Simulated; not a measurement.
# C2H6GaIn: a spread of methods and bases

Aim: run C2H6GaIn under a spread of inputs, and see what each costs and gives.

Computed with an electronic-structure code, Gaussian basis. Level: the settings change from run to run.

### Step 1. The molecule

The geometry comes from an earlier relaxation with PBE0-D4 in a triple-zeta def2 set; it is a stationary point, not always the lowest conformer. In takes a core potential in def2 sets; no spin-orbit term is included.

SMILES `C=[C]([GaH2])[InH2]`, 10 atoms, charge 0, spin multiplicity 1.

Atoms are counted from 1 here; the program's logs count them from 0.

Bond lengths: C1–C2 1.343 Å, C1–H5 1.093 Å, C1–H6 1.094 Å, C2–Ga3 1.956 Å, C2–In4 2.148 Å, Ga3–H7 1.572 Å, Ga3–H8 1.577 Å, In4–H9 1.724 Å, In4–H10 1.733 Å. Angles: C2–C1–H5 123.4°, C2–C1–H6 122.5°, H5–C1–H6 114.1°, C1–C2–Ga3 116.5°, C1–C2–In4 116.8°, Ga3–C2–In4 126.8°, C2–Ga3–H7 121.6°, C2–Ga3–H8 117.3°, H7–Ga3–H8 121.1°, C2–In4–H9 122.2°, C2–In4–H10 115.5°, H9–In4–H10 122.3°.

### Step 2. wB97M-V/def2-TZVP

Options: the search for lower states set to light.

in.yaml reads:

```yaml
crystal:
  periodic: [false, false, false]
  atoms:
    - {symbol: C, position_ang: [-0.550222, 0.544086, -1.288701]}
    - {symbol: C, position_ang: [-0.053018, 0.009446, -0.161963]}
    - {symbol: Ga, position_ang: [0.442881, -1.881600, -0.238532]}
    - {symbol: In, position_ang: [0.116432, 1.315279, 1.535598]}
    - {symbol: H, position_ang: [-0.862493, 1.587839, -1.371656]}
    - {symbol: H, position_ang: [-0.677667, -0.035405, -2.207371]}
    - {symbol: H, position_ang: [1.039072, -2.627884, 1.009363]}
    - {symbol: H, position_ang: [0.220553, -2.633604, -1.606388]}
    - {symbol: H, position_ang: [0.734223, 0.776018, 3.052529]}
    - {symbol: H, position_ang: [-0.409772, 2.945816, 1.277131]}
basis:
  gaussian: {orbitals: def2-TZVP}
hamiltonian: {xc: {name: wB97M-V}}
scf: {lower_state_search: light}
output: {forces: true}
```

Started as:

```console
> dft run in.yaml --threads 2 --pin off --events-out ev --progress --plain --max-ram 4352MiB
```

The log of the run, shortened:

```text
Functional definition: wB97M-V
  name "wB97M-V"
  cite "Mardirossian & Head-Gordon, J. Chem. Phys. 144, 214110 (2016) doi:10.1063/1.4952647"
  cite "Becke, J. Chem. Phys. 107, 8554 (1997) doi:10.1063/1.475007"
  cite "Vydrov & Van Voorhis, J. Chem. Phys. 133, 244103 (2010) doi:10.1063/1.3521275"
  # Of w^i u^j: cxij and so on, Table III.
[...]
  gx(w, u) = 1 - cx + cx01*u + cx10*w
  gss(w, u) = css00 + css04*u^4 + css10*w + css20*w^2 + css43*w^4*u^3
  gos(w, u) = cos00 + cos10*w + (cos20 + cos21*u)*w^2 + (cos60 + cos61*u)*w^6
[...]
      + integral(e_c_pw_mod_opposite_spin*gos(b97_w_opposite, b97_u_opposite)) + vv10(b, c)
1451 factors; their error is unknown
368 factors; integrals over basis functions are off by at most 1.3e-5 eV
[...]
mean field -59716.68905374 eV, -2194.5478452993 hartree, gradient 2.3e-5 eV, S^2 0.000000; 0 other end points of the search recorded, 0 dependent functions left out
[...]
reference -59716.68912871 eV, -2194.5478480543 hartree; 35, 35 occupied and 161, 161 virtual orbitals, 1451 factors
Total energy: -59716.68912871 eV, -2194.5478480543 hartree
Atom 0 at    -0.550222     0.544086    -1.288701 Å, force    -0.001311    -0.012217    -0.004603 eV/Å
Atom 1 at    -0.053018     0.009446    -0.161963 Å, force    -0.006744     0.040278     0.008927 eV/Å
Atom 2 at     0.442881    -1.881600    -0.238532 Å, force     0.003757    -0.057849    -0.033201 eV/Å
Atom 3 at     0.116432     1.315279     1.535598 Å, force    -0.009801     0.032422    -0.004211 eV/Å
Atom 4 at    -0.862493     1.587839    -1.371656 Å, force     0.022627    -0.062585     0.015454 eV/Å
Atom 5 at    -0.677667    -0.035405    -2.207371 Å, force     0.012624     0.031385     0.063469 eV/Å
Atom 6 at     1.039072    -2.627884     1.009363 Å, force    -0.034294     0.042890    -0.073007 eV/Å
Atom 7 at     0.220553    -2.633604    -1.606388 Å, force     0.015490     0.043263     0.085178 eV/Å
Atom 8 at     0.734223     0.776018     3.052529 Å, force    -0.031403     0.028087    -0.076519 eV/Å
Atom 9 at    -0.409772     2.945816     1.277131 Å, force     0.029055    -0.085674     0.018513 eV/Å
Dipole moment:    -0.048412     0.077952    -0.087083 e Å
```

Run time: 23 s. Hardware: 2 threads of Arm Neoverse V1, shared host; peak memory 0.8 GiB.

Largest force 0.097 eV/Å, dipole 0.61 D.

### Step 3. r2SCAN50/def2-mTZVPP

Options: atoms shaken by 0.15 Å, a point charge of 2.00 e beside it, D3(BJ) dispersion, the search for lower states set to light.

in.yaml reads:

```yaml
crystal:
  periodic: [false, false, false]
  atoms:
    - {symbol: C, position_ang: [-0.834541, 0.675816, -1.354610]}
    - {symbol: C, position_ang: [0.121827, -0.128303, -0.420955]}
    - {symbol: Ga, position_ang: [0.355234, -1.996575, -0.399717]}
    - {symbol: In, position_ang: [-0.108884, 1.581852, 1.409619]}
    - {symbol: H, position_ang: [-1.028202, 1.591579, -1.422373]}
    - {symbol: H, position_ang: [-0.594607, -0.112846, -2.097336]}
    - {symbol: H, position_ang: [0.993323, -2.627127, 1.020515]}
    - {symbol: H, position_ang: [0.250828, -2.623893, -1.598541]}
    - {symbol: H, position_ang: [0.641832, 0.825251, 2.950293]}
    - {symbol: H, position_ang: [-0.650209, 2.864894, 1.568034]}
basis:
  gaussian: {orbitals: def2-mTZVPP, point_charges: [{charge: 2.00, position_ang: [3.743, -0.427, -0.921]}]}
hamiltonian: {xc: {name: r2SCAN50}, dispersion: d3bj}
scf: {lower_state_search: light}
output: {forces: true}
```

The command is unchanged.

The log of the run, shortened:

```text
Warning: the engine holds no damping parameters fitted to this dispersion correction and functional, so the run takes those fitted to r2scan50 beside the three-body term, which d3bj leaves out (hamiltonian.dispersion, under Limitations)
Functional definition: r2SCAN50
  name "r2SCAN50"
  cite "Bursch, Neugebauer, Ehlert & Grimme, J. Chem. Phys. 156, 134105 (2022) doi:10.1063/5.0086040"
  cite "Furness, Kaplan, Ning, Perdew & Sun, J. Phys. Chem. Lett. 11, 8208 (2020) doi:10.1021/acs.jpclett.0c02405"
  cite "Furness, Kaplan, Ning, Perdew & Sun, J. Phys. Chem. Lett. 11, 9248 (2020) doi:10.1021/acs.jpclett.0c03077"
  parent r2scan
[...]
1400 factors; integrals over basis functions are off by at most 1.2e-3 eV
[...]
mean field -59714.37522656 eV, -2194.4628137189 hartree, gradient 5.4e-5 eV, S^2 0.000000; 0 other end points of the search recorded, 0 dependent functions left out
[...]
reference -59714.37524158 eV, -2194.4628142710 hartree; 35, 35 occupied and 105, 105 virtual orbitals, 1400 factors
Total energy: -59714.45799220 eV, -2194.4658553000 hartree
Atom 0 at    -0.834541     0.675816    -1.354610 Å, force     8.374054   -14.113127     1.809581 eV/Å
Atom 1 at     0.121827    -0.128303    -0.420955 Å, force    -3.012977     7.852490     0.329795 eV/Å
Atom 2 at     0.355234    -1.996575    -0.399717 Å, force     0.514892     0.676171     4.954393 eV/Å
Atom 3 at    -0.108884     1.581852     1.409619 Å, force     3.968805    -8.952108     0.554637 eV/Å
Atom 4 at    -1.028202     1.591579    -1.422373 Å, force    -2.017631     7.398478    -0.294705 eV/Å
Atom 5 at    -0.594607    -0.112846    -2.097336 Å, force    -2.731758     1.689080    -1.157708 eV/Å
Atom 6 at     0.993323    -2.627127     1.020515 Å, force    -0.277756     0.650916    -1.334822 eV/Å
Atom 7 at     0.250828    -2.623893    -1.598541 Å, force    -0.251631    -2.343611    -4.047122 eV/Å
Atom 8 at     0.641832     0.825251     2.950293 Å, force    -0.378921     0.424734    -1.218996 eV/Å
Atom 9 at    -0.650209     2.864894     1.568034 Å, force    -2.997493     6.696789     0.069266 eV/Å
Dipole moment:    -1.294925     0.609969    -0.040393 e Å
```

Wall time 9.5 s (2 threads of Arm Neoverse V1, shared host); peak memory 0.45 GiB.

Largest force 16.510 eV/Å, dipole 6.88 D.

### Step 4. wB97X/def2-TZVPP

in.yaml reads:

```yaml
crystal:
  periodic: [false, false, false]
  atoms:
    - {symbol: C, position_ang: [-0.550222, 0.544086, -1.288701]}
    - {symbol: C, position_ang: [-0.053018, 0.009446, -0.161963]}
    - {symbol: Ga, position_ang: [0.442881, -1.881600, -0.238532]}
    - {symbol: In, position_ang: [0.116432, 1.315279, 1.535598]}
    - {symbol: H, position_ang: [-0.862493, 1.587839, -1.371656]}
    - {symbol: H, position_ang: [-0.677667, -0.035405, -2.207371]}
    - {symbol: H, position_ang: [1.039072, -2.627884, 1.009363]}
    - {symbol: H, position_ang: [0.220553, -2.633604, -1.606388]}
    - {symbol: H, position_ang: [0.734223, 0.776018, 3.052529]}
    - {symbol: H, position_ang: [-0.409772, 2.945816, 1.277131]}
basis:
  gaussian: {orbitals: def2-TZVPP}
hamiltonian: {xc: {name: wB97X}}
```

The command is unchanged.

The log of the run, shortened:

```text
Functional definition: wB97X
  name "wB97X"
  cite "Chai & Head-Gordon, J. Chem. Phys. 128, 084106 (2008) doi:10.1063/1.2834918"
  cite "Becke, J. Chem. Phys. 107, 8554 (1997) doi:10.1063/1.475007"
[...]
  # The coefficients of nought are those of the uniform gas.
[...]
      + exact_x_lr(omega)
[...]
      + integral(e_c_pw_opposite_spin*poly(b97_u_opposite, 1, cos1, cos2, cos3, cos4))
1554 factors; their error is unknown
368 factors; integrals over basis functions are off by at most 9.4e-6 eV
[...]
mean field -59724.06547222 eV, -2194.8189236784 hartree, gradient 3.9e-5 eV, S^2 0.000000; 0 other end points of the search recorded, 0 dependent functions left out
reference -59724.06542246 eV, -2194.8189218497 hartree; 35, 35 occupied and 209, 209 virtual orbitals, 1554 factors
Total energy: -59724.06542246 eV, -2194.8189218497 hartree
```

Run time: 19 s. Hardware: 2 threads of Arm Neoverse V1, shared host; peak memory 0.69 GiB.

### Step 5. RPA/STO-3G

This run has charge +1, multiplicity 2, restricted open-shell orbitals, relativity set to scalar.

Changes to in.yaml since step 4:

```diff
@@ -14,3 +14,6 @@
 basis:
-  gaussian: {orbitals: def2-TZVPP}
-hamiltonian: {xc: {name: wB97X}}
+  gaussian: {orbitals: STO-3G}
+total_charge: 1
+magnetization: {spin_polarized: false, initial_magnetization: 1}
+hamiltonian: {xc: {name: r2SCAN}, pseudopotentials: {relativity: scalar}}
+correlation: {method: rpa}
```

Same command.

The log of the run, shortened:

```text
Functional definition: r2SCAN
  name "r2SCAN"
  cite "Furness, Kaplan, Ning, Perdew & Sun, J. Phys. Chem. Lett. 11, 8208 (2020) doi:10.1021/acs.jpclett.0c02405"
  cite "Furness, Kaplan, Ning, Perdew & Sun, J. Phys. Chem. Lett. 11, 9248 (2020) doi:10.1021/acs.jpclett.0c03077"
  parent r2scan
[...]
765 factors; integrals over basis functions are off by at most 8.5e-5 eV
[...]
mean field -211618.93975374 eV, -7776.8525954807 hartree, gradient 2.6e-6 eV, S^2 0.750000; 10 other end points of the search recorded, 0 dependent functions left out
[...]
29 core orbitals not correlated: weight in the atoms' cores, before any rotation towards them, 1.000 or more for the frozen orbitals, at most 0.000 for the correlated occupied ones
reference -211505.55913924 eV, -7772.6859347499 hartree; 20, 19 occupied and 12, 13 virtual orbitals, 765 factors
Total energy: -211519.33066428 eV, -7773.1920289604 hartree
Relativity: scalar
```

It took 44 s on 2 threads of Arm Neoverse V1, shared host; peak memory 0.45 GiB.

### Step 6. wB97X/def2-SVP

Set apart from the defaults: charge -1, multiplicity 2.

Changes to in.yaml since step 5:

```diff
@@ -14,6 +14,5 @@
 basis:
-  gaussian: {orbitals: STO-3G}
-total_charge: 1
-magnetization: {spin_polarized: false, initial_magnetization: 1}
-hamiltonian: {xc: {name: r2SCAN}, pseudopotentials: {relativity: scalar}}
-correlation: {method: rpa}
+  gaussian: {orbitals: def2-SVP}
+total_charge: -1
+magnetization: {spin_polarized: true, initial_magnetization: 1}
+hamiltonian: {xc: {name: wB97X}}
```

Launched as before.

The log of the run, shortened:

```text
Functional definition: wB97X
  name "wB97X"
  cite "Chai & Head-Gordon, J. Chem. Phys. 128, 084106 (2008) doi:10.1063/1.2834918"
  cite "Becke, J. Chem. Phys. 107, 8554 (1997) doi:10.1063/1.475007"
[...]
  # The coefficients of nought are those of the uniform gas.
[...]
      + exact_x_lr(omega)
[...]
      + integral(e_c_pw_opposite_spin*poly(b97_u_opposite, 1, cos1, cos2, cos3, cos4))
1261 factors; integrals over basis functions are off by at most 1.4e-3 eV
345 factors; integrals over basis functions are off by at most 8.7e-6 eV
[...]
mean field -59714.89053151 eV, -2194.4817508264 hartree, gradient 6.4e-6 eV, S^2 0.768072; 2 other end points of the search recorded, 0 dependent functions left out
reference -59714.89049930 eV, -2194.4817496427 hartree; 36, 35 occupied and 80, 81 virtual orbitals, 1261 factors
Total energy: -59714.89049930 eV, -2194.4817496427 hartree
```

It took 30 s on 2 threads of Arm Neoverse V1, shared host; peak memory 0.62 GiB.

⟨S²⟩ 0.768.

### Step 7. r2SCAN50/def2-TZVPD

Options: charge +1, multiplicity 2, D4 dispersion.

Changes to in.yaml since step 6:

```diff
@@ -14,5 +14,5 @@
 basis:
-  gaussian: {orbitals: def2-SVP}
-total_charge: -1
+  gaussian: {orbitals: def2-TZVPD}
+total_charge: 1
 magnetization: {spin_polarized: true, initial_magnetization: 1}
-hamiltonian: {xc: {name: wB97X}}
+hamiltonian: {xc: {name: r2SCAN50}, dispersion: d4}
```

The command is unchanged.

The log of the run, shortened:

```text
Functional definition: r2SCAN50
  name "r2SCAN50"
  cite "Bursch, Neugebauer, Ehlert & Grimme, J. Chem. Phys. 156, 134105 (2022) doi:10.1063/5.0086040"
  cite "Furness, Kaplan, Ning, Perdew & Sun, J. Phys. Chem. Lett. 11, 8208 (2020) doi:10.1021/acs.jpclett.0c02405"
  cite "Furness, Kaplan, Ning, Perdew & Sun, J. Phys. Chem. Lett. 11, 9248 (2020) doi:10.1021/acs.jpclett.0c03077"
  parent r2scan
[...]
1774 factors; their error is unknown
[...]
mean field -59710.32700505 eV, -2194.3140443224 hartree, gradient 6.4e-5 eV, S^2 0.774661; 4 other end points of the search recorded, 0 dependent functions left out
reference -59710.32701676 eV, -2194.3140447525 hartree; 35, 34 occupied and 203, 204 virtual orbitals, 1774 factors
Total energy: -59710.39435274 eV, -2194.3165193042 hartree
```

Wall time 88 s (2 threads of Arm Neoverse V1, shared host); peak memory 1.6 GiB.

⟨S²⟩ 0.775.

### Step 8. B97/def2-mTZVPP

This run has atoms shaken by 0.03 Å, a point charge of 2.00 e beside it.

in.yaml reads:

```yaml
crystal:
  periodic: [false, false, false]
  atoms:
    - {symbol: C, position_ang: [-0.542876, 0.530591, -1.260115]}
    - {symbol: C, position_ang: [-0.068472, 0.014733, -0.160235]}
    - {symbol: Ga, position_ang: [0.434150, -1.876277, -0.225911]}
    - {symbol: In, position_ang: [0.134760, 1.317817, 1.551923]}
    - {symbol: H, position_ang: [-0.829783, 1.599479, -1.355750]}
    - {symbol: H, position_ang: [-0.691227, -0.065919, -2.227342]}
    - {symbol: H, position_ang: [1.010245, -2.660559, 1.024508]}
    - {symbol: H, position_ang: [0.194593, -2.635083, -1.641012]}
    - {symbol: H, position_ang: [0.733847, 0.758159, 3.044592]}
    - {symbol: H, position_ang: [-0.399427, 2.900335, 1.227982]}
basis:
  gaussian: {orbitals: def2-mTZVPP, point_charges: [{charge: 2.00, position_ang: [3.624, -0.363, -0.091]}]}
hamiltonian: {xc: {name: B97}}
```

Launched as before.

The log of the run, shortened:

```text
Functional definition: B97
  name "B97"
  cite "Becke, J. Chem. Phys. 107, 8554 (1997) doi:10.1063/1.475007"
[...]
      + integral(e_c_pw_opposite_spin*poly(b97_u_opposite, cos0, cos1, cos2))
1536 factors; their error is unknown
[...]
mean field -59720.02243824 eV, -2194.6703449203 hartree, gradient 5.8e-5 eV, S^2 0.000000; 2 other end points of the search recorded, 0 dependent functions left out
reference -59720.02248084 eV, -2194.6703464857 hartree; 35, 35 occupied and 105, 105 virtual orbitals, 1536 factors
Total energy: -59720.02248084 eV, -2194.6703464857 hartree
```

Run time: 8.5 s. Hardware: 2 threads of Arm Neoverse V1, shared host; peak memory 0.45 GiB.

### Step 9. PBE-QIDH/def2-SVPD

Set apart from the defaults: atoms shaken by 0.15 Å, the search for lower states set to light.

in.yaml reads:

```yaml
crystal:
  periodic: [false, false, false]
  atoms:
    - {symbol: C, position_ang: [-0.632455, 0.406967, -1.639426]}
    - {symbol: C, position_ang: [0.137567, 0.248648, -0.128003]}
    - {symbol: Ga, position_ang: [0.369912, -1.883135, -0.244065]}
    - {symbol: In, position_ang: [-0.028710, 1.339901, 1.552890]}
    - {symbol: H, position_ang: [-0.734766, 1.492702, -1.294206]}
    - {symbol: H, position_ang: [-0.704279, 0.192273, -2.265970]}
    - {symbol: H, position_ang: [1.029417, -2.493827, 0.965165]}
    - {symbol: H, position_ang: [0.345062, -2.596606, -1.472318]}
    - {symbol: H, position_ang: [0.767526, 0.669483, 3.179400]}
    - {symbol: H, position_ang: [-0.289838, 2.841323, 1.471453]}
basis:
  gaussian: {orbitals: def2-SVPD}
hamiltonian: {xc: {name: PBE-QIDH}}
scf: {lower_state_search: light}
```

The command is unchanged.

The log of the run, shortened:

```text
Functional definition: PBE-QIDH
  name "PBE-QIDH"
  cite "Brémond, Sancho-García, Pérez-Jiménez & Adamo, J. Chem. Phys. 141, 031101 (2014) doi:10.1063/1.4890314"
  cite "Perdew, Burke & Ernzerhof, Phys. Rev. Lett. 77, 3865 (1996) doi:10.1103/PhysRevLett.77.3865"
[...]
1668 factors; integrals over basis functions are off by at most 1.3e-3 eV
[...]
mean field -59666.29033002 eV, -2192.6957263642 hartree, gradient 6.0e-6 eV, S^2 0.000000; 0 other end points of the search recorded, 0 dependent functions left out; unrestricted orbitals would lower it
15 core orbitals not correlated: weight in the atoms' cores, before any rotation towards them, 1.000 or more for the frozen orbitals, at most 0.000 for the correlated occupied ones
reference -59666.29035114 eV, -2192.6957271404 hartree; 20, 20 occupied and 123, 123 virtual orbitals, 1668 factors
second order -19.90380544 eV of doubles, -0.00000000 eV of singles
Total energy: -59672.92495296 eV, -2192.9395442600 hartree
```

It took 9 s on 2 threads of Arm Neoverse V1, shared host; peak memory 0.46 GiB.

### Step 10. wB97X/ANO-RCC-VTZP

Set apart from the defaults: atoms shaken by 0.03 Å, the search for lower states set to full.

in.yaml reads:

```yaml
crystal:
  periodic: [false, false, false]
  atoms:
    - {symbol: C, position_ang: [-0.533472, 0.512496, -1.359754]}
    - {symbol: C, position_ang: [-0.051678, 0.031107, -0.134653]}
    - {symbol: Ga, position_ang: [0.458945, -1.881460, -0.237917]}
    - {symbol: In, position_ang: [0.108084, 1.307840, 1.587360]}
    - {symbol: H, position_ang: [-0.844639, 1.625508, -1.357295]}
    - {symbol: H, position_ang: [-0.743321, -0.003924, -2.198390]}
    - {symbol: H, position_ang: [1.050170, -2.606374, 0.995290]}
    - {symbol: H, position_ang: [0.179411, -2.678131, -1.625439]}
    - {symbol: H, position_ang: [0.732297, 0.798725, 3.028605]}
    - {symbol: H, position_ang: [-0.433973, 2.984291, 1.319214]}
basis:
  gaussian: {orbitals: ANO-RCC-VTZP}
hamiltonian: {xc: {name: wB97X}}
scf: {lower_state_search: full}
output: {forces: true}
```

Launched as before.

The log of the run, shortened:

```text
Functional definition: wB97X
  name "wB97X"
  cite "Chai & Head-Gordon, J. Chem. Phys. 128, 084106 (2008) doi:10.1063/1.2834918"
  cite "Becke, J. Chem. Phys. 107, 8554 (1997) doi:10.1063/1.475007"
[...]
  # The coefficients of nought are those of the uniform gas.
[...]
      + exact_x_lr(omega)
[...]
      + integral(e_c_pw_opposite_spin*poly(b97_u_opposite, 1, cos1, cos2, cos3, cos4))
1960 factors; their error is unknown
428 factors; integrals over basis functions are off by at most 2.6e-5 eV
[...]
mean field -215101.98568220 eV, -7904.8521724582 hartree, gradient 3.3e-5 eV, S^2 0.000000; 0 other end points of the search recorded, 0 dependent functions left out
[...]
reference -215101.98560941 eV, -7904.8521697833 hartree; 49, 49 occupied and 206, 206 virtual orbitals, 1960 factors
Total energy: -215101.98560941 eV, -7904.8521697833 hartree
Relativity: scalar
Atom 0 at    -0.533472     0.512496    -1.359754 Å, force     0.695959     3.475756     6.196253 eV/Å
Atom 1 at    -0.051678     0.031107    -0.134653 Å, force    -0.623222    -0.235506    -2.889747 eV/Å
Atom 2 at     0.458945    -1.881460    -0.237917 Å, force    -0.432843     0.128355    -0.556402 eV/Å
Atom 3 at     0.108084     1.307840     1.587360 Å, force    -0.463698     0.856729    -1.182751 eV/Å
Atom 4 at    -0.844639     1.625508    -1.357295 Å, force     0.443650    -1.711773    -0.437995 eV/Å
Atom 5 at    -0.743321    -0.003924    -2.198390 Å, force    -0.355183    -2.004386    -2.795154 eV/Å
Atom 6 at     1.050170    -2.606374     0.995290 Å, force     0.085162    -0.084150     0.023593 eV/Å
Atom 7 at     0.179411    -2.678131    -1.625439 Å, force     0.184613     0.454671     0.721897 eV/Å
Atom 8 at     0.732297     0.798725     3.028605 Å, force     0.320113    -0.324990     0.828342 eV/Å
Atom 9 at    -0.433973     2.984291     1.319214 Å, force     0.145448    -0.554706     0.091965 eV/Å
Dipole moment:    -0.035515     0.054785    -0.022302 e Å
```

It took 74 s on 2 threads of Arm Neoverse V1, shared host; peak memory 1.2 GiB.

Largest force 7.139 eV/Å, dipole 0.33 D.

### Step 11. The runs in one table

```
               level  charge  multiplicity              geometry  functions  energy (eV)   time
   wB97M-V/def2-TZVP       0             1               relaxed        196   -59716.689   23 s
r2SCAN50/def2-mTZVPP       0             1  shaken, point charge        140   -59714.458  9.5 s
    wB97X/def2-TZVPP       0             1               relaxed        244   -59724.065   19 s
          RPA/STO-3G       1             2               relaxed         61  -211519.331   44 s
      wB97X/def2-SVP      -1             2               relaxed        116   -59714.890   30 s
 r2SCAN50/def2-TZVPD       1             2               relaxed        238   -59710.394   88 s
     B97/def2-mTZVPP       0             1  shaken, point charge        140   -59720.022  8.5 s
  PBE-QIDH/def2-SVPD       0             1                shaken        158   -59672.925    9 s
  wB97X/ANO-RCC-VTZP       0             1                shaken        255  -215101.986   74 s
```

### Step 12. What came out

| quantity | value |
| --- | --- |
| runs | 9 |
| quickest | B97/def2-mTZVPP, 8.5 s |
| slowest | r2SCAN50/def2-TZVPD, 88 s |
| spread of total energies, same state and geometry | 7.4 eV |

In words: Run time spans a factor of 10, from B97/def2-mTZVPP to r2SCAN50/def2-TZVPD. The jobs differ in tasks and options as well as level. Total energies at one charge and spin differ by 7 eV between levels, so only differences within one level mean anything. At the PBE0-D4/def2-TZVP geometry and in the same state, runs without warnings or point charges leave forces up to 0.10 eV/Å (wB97M-V/def2-TZVP), against 7.1 eV/Å where the atoms were moved.
